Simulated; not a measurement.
# TiMoC2 under changes of volume

One of the cells (10.279 Å³/atom); the others are scaled copies at fixed shape and fractional positions:

```xyz
4
Lattice="1.5321 0.8846 5.0567 -1.5321 0.8846 5.0567 0.0000 -1.7691 5.0567" Properties=species:S:1:pos:R:3 pbc="T T T"
Mo    0.0000    0.0000    7.5851
Ti    0.0000    0.0000    0.0000
C     0.0000    0.0000    3.8148
C     0.0000    0.0000   11.3553
```

The cell comes from a database or a generator and needn't be the stable form of this composition.

```yaml
Program: an electronic-structure code
Functional: PBEsol
Potentials_or_basis: built-in PAW
Cutoff: "420 eV (not typed: the program's choice for these potentials)"
k_mesh: 10 × 10 × 10
Occupations: fermi-dirac, width 0.05 eV
Spin: no spin polarisation
```

```csv
volume (Å³/atom),energy over the lowest point (meV/atom),pressure (GPa),largest force (eV/Å)
9.663,8.17,10.1,0.031
9.868,0.00,2.8,0.038
10.074,0.73,-3.8,0.101
10.279,9.43,-9.7,0.158
10.485,25.30,-14.9,0.209
10.691,47.60,-19.7,0.256
10.896,?,?,?
```

Task: What does the run at 10.896 Å³/atom give?

Result: Energy over the lowest point 75.67 meV/atom; pressure -23.9 GPa; largest force 0.299 eV/Å.

Worked out: A Birch-Murnaghan fit of order 3 (a polynomial in V^(-2/3)) to the other rows has its minimum at 9.95 Å³/atom with B0 = V·E''(V) = 321 GPa and B' = 4.4 at fixed shape and positions, which overstates the stiffness. It gives 75.48 meV/atom at 10.896 Å³/atom, against the run's 75.67, and -dE/dV = -23.8 GPa, against -23.9.

Energies are extrapolated to zero smearing.

Caveats: the PAW data sets come from PBE, with cores solved anew for the run's functional, which leaves a small shift of forces and pressure.

Run times: 7 timed runs behind this (PBEsol single point; inputs of 4 atoms) took 6.1 to 11 s of wall time each (median 7 s), on one thread of Intel Xeon at 2.3 GHz. Launch command: `dft run input.yaml --threads 1 --pin off --max-ram 3584MiB --backend cpu --events-out ev --progress --plain --runs-dir out`. The hosts were shared, so the times are rough. The program was a development build.
